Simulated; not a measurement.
# C₂H₅FIn radical: Born-Oppenheimer dynamics

What does C₂H₅FIn radical do in its first 40 fs at constant energy, with the temperature set to 300 K?

Program: an electronic-structure code, Gaussian basis. Level of theory: PBE/def2-SVP with D4 dispersion. These are calculated values, not measurements.

## Step 1: Structure used throughout

An earlier PBE0-D4 in a triple-zeta def2 set relaxation fixed the geometry. In takes the def2 core potential; no spin-orbit term is included.

SMILES `C[CH2][In][F]`, 9 atoms, charge 0, spin multiplicity 2.

Atoms are counted from 1 here; the program's logs count them from 0.

Bond lengths: C1–C2 1.508 Å, C1–H5 1.097 Å, C1–H6 1.091 Å, C1–H7 1.092 Å, C2–In3 2.289 Å, C2–H8 1.089 Å, C2–H9 1.092 Å, In3–F4 1.992 Å. Angles: C2–C1–H5 110.2°, C2–C1–H6 112.0°, C2–C1–H7 112.1°, H5–C1–H6 107.7°, H5–C1–H7 107.0°, H6–C1–H7 107.6°, C1–C2–In3 108.4°, C1–C2–H8 115.2°, C1–C2–H9 114.2°, In3–C2–H8 106.4°, In3–C2–H9 101.3°, H8–C2–H9 110.1°, C2–In3–F4 103.9°.

## Step 2: The run

The input, in.yaml:

```yaml
crystal:
  periodic: [false, false, false]
  atoms:
    - {symbol: C, position_ang: [0.296486, 0.904722, 0.100284]}
    - {symbol: C, position_ang: [-0.768284, -0.058398, -0.361473]}
    - {symbol: In, position_ang: [-0.311863, -2.120185, 0.521966]}
    - {symbol: F, position_ang: [1.678355, -2.195366, 0.554532]}
    - {symbol: H, position_ang: [0.179946, 1.871106, -0.406447]}
    - {symbol: H, position_ang: [1.301368, 0.537063, -0.115106]}
    - {symbol: H, position_ang: [0.237997, 1.098145, 1.173761]}
    - {symbol: H, position_ang: [-1.782523, 0.189760, -0.052986]}
    - {symbol: H, position_ang: [-0.742981, -0.273146, -1.431631]}
basis:
  gaussian: {orbitals: def2-SVP}
magnetization: {spin_polarized: false, initial_magnetization: 1}
hamiltonian: {xc: {name: PBE}, dispersion: d4}
md: {timestep: 2 fs, n_steps: 20, ensemble: nve, temperature: 300, initial_velocities: maxwell_boltzmann, seed: 743}
```

Command:

```bash
dft run in.yaml --threads 4 --pin off --events-out ev --progress --plain --max-ram 10444MiB
```

What it wrote, cut to the lines that bear on the results:

```text
Functional definition: PBE
  name "PBE"
  cite "Perdew, Burke & Ernzerhof, Phys. Rev. Lett. 77, 3865 (1996) doi:10.1103/PhysRevLett.77.3865"
  parent pbe
[...]
1070 factors; their error is unknown
[...]
mean field -10036.96607076 eV, -368.8516998005 hartree, gradient 7.4e-6 eV, S^2 0.750000; 1 other end points of the search recorded, 0 dependent functions left out
[...]
reference -10036.96611305 eV, -368.8517013545 hartree; 24, 23 occupied and 69, 70 virtual orbitals, 1070 factors
md step     0: t =     0.00 fs  T =   300.0 K  F+E_penalty+E_count = -10037.13083009 eV  E_kin = 0.271446 eV  conserved = -10036.85938409 eV  (88 SCF iters)
[...]
md step     5: t =    10.00 fs  T =   163.1 K  F+E_penalty+E_count = -10036.97955347 eV  E_kin = 0.147540 eV  conserved = -10036.83201329 eV  (34 SCF iters, 5 dispersion substeps)
[...]
md step    10: t =    20.00 fs  T =   123.7 K  F+E_penalty+E_count = -10036.88153422 eV  E_kin = 0.111916 eV  conserved = -10036.76961863 eV  (32 SCF iters, 5 dispersion substeps)
[...]
md step    15: t =    30.00 fs  T =   140.2 K  F+E_penalty+E_count = -10036.93957671 eV  E_kin = 0.126893 eV  conserved = -10036.81268323 eV  (33 SCF iters, 5 dispersion substeps)
[...]
md step    19: t =    38.00 fs  T =   149.1 K  F+E_penalty+E_count = -10036.94430375 eV  E_kin = 0.134951 eV  conserved = -10036.80935230 eV  (32 SCF iters, 5 dispersion substeps)
[...]
md step    20: t =    40.00 fs  T =   246.6 K  F+E_penalty+E_count = -10037.08662016 eV  E_kin = 0.223158 eV  conserved = -10036.86346170 eV  (83 SCF iters, 5 dispersion substeps)
Total energy: -10037.08666204 eV, -368.8561314482 hartree
Atom 0 at     0.323175     0.843516     0.098238 Å, force     0.615178    -0.769298     0.054309 eV/Å
Atom 1 at    -0.799495     0.001333    -0.405325 Å, force    -1.008699    -0.092019     0.270783 eV/Å
Atom 2 at    -0.317767    -2.125956     0.523728 Å, force     0.133489    -0.086927    -0.082889 eV/Å
Atom 3 at     1.715766    -2.154810     0.574079 Å, force    -0.262783     0.031445    -0.017980 eV/Å
Atom 4 at     0.169417     1.882336    -0.149753 Å, force    -0.241206     1.216671    -0.197559 eV/Å
Atom 5 at     1.269463     0.548080    -0.394948 Å, force     0.174266    -0.046650     0.300898 eV/Å
Atom 6 at     0.427325     0.774151     1.201084 Å, force     0.186874     0.105907    -0.043776 eV/Å
Atom 7 at    -1.810227     0.299358    -0.016146 Å, force     0.375939    -0.302730    -0.174095 eV/Å
Atom 8 at    -0.840875    -0.170469    -1.494827 Å, force     0.026942    -0.056400    -0.109691 eV/Å
Dipole moment:    -0.575386     0.276994    -0.102742 e Å
```

Run time: 28 s. Hardware: 4 threads of Intel Xeon at 2.80GHz, shared host.

## Step 3: Frames and traces

Step by step, with energies from the first frame:

```
time (fs)  T (K)  potential (meV)  conserved (meV)  C1–H5 (Å)
      0.0    300              0.0             0.00      1.097
      2.0    178            171.0            60.54      1.214
      4.0    113            224.7            55.40      1.240
      6.0    207            118.7            34.32      1.160
      8.0    121            206.0            44.07      1.032
     10.0    163            151.3            27.37      1.037
     12.0    237             96.1            38.96      1.164
     14.0    144            191.0            49.45      1.239
     16.0    176            165.2            52.67      1.208
     18.0    237             68.7            11.66      1.091
     20.0    124            249.3            89.76      1.007
     22.0    223             97.8            28.13      1.110
     24.0    161            171.1            45.07      1.218
     26.0     94            252.6            65.86      1.233
     28.0    213            111.7            32.80      1.145
     30.0    140            191.3            46.70      1.024
     32.0    129            189.6            34.61      1.052
     34.0    219             93.1            19.54      1.174
     36.0     97            237.5            54.30      1.235
     38.0    149            186.5            50.03      1.195
     40.0    247             44.2            -4.08      1.079
```

Positions (Å) and forces (eV/Å) at 40.0 fs:

```xyz
9

C     0.323    0.844    0.098    0.615   -0.769    0.054
C    -0.799    0.001   -0.405   -1.009   -0.092    0.271
In   -0.318   -2.126    0.524    0.133   -0.087   -0.083
F     1.716   -2.155    0.574   -0.263    0.031   -0.018
H     0.169    1.882   -0.150   -0.241    1.217   -0.198
H     1.269    0.548   -0.395    0.174   -0.047    0.301
H     0.427    0.774    1.201    0.187    0.106   -0.044
H    -1.810    0.299   -0.016    0.376   -0.303   -0.174
H    -0.841   -0.170   -1.495    0.027   -0.056   -0.110
```

## Step 4: What came out

```
                              quantity                         value
                                length            20 steps of 2.0 fs
     temperature, first and last frame                    300, 247 K
              temperature, second half  mean 163 K, from 94 to 247 K
                swing of the potential                       253 meV
largest change of the conserved energy                     89.76 meV
                        range of C1–H5              1.007 to 1.240 Å
```

What this shows: The conserved energy moves by 89.76 meV, 35.5 % of the potential's swing: the step is long for the fastest motion. C1–H5 swings most, by 0.23 Å; no bond breaks. A run of 40 fs gives no averages.
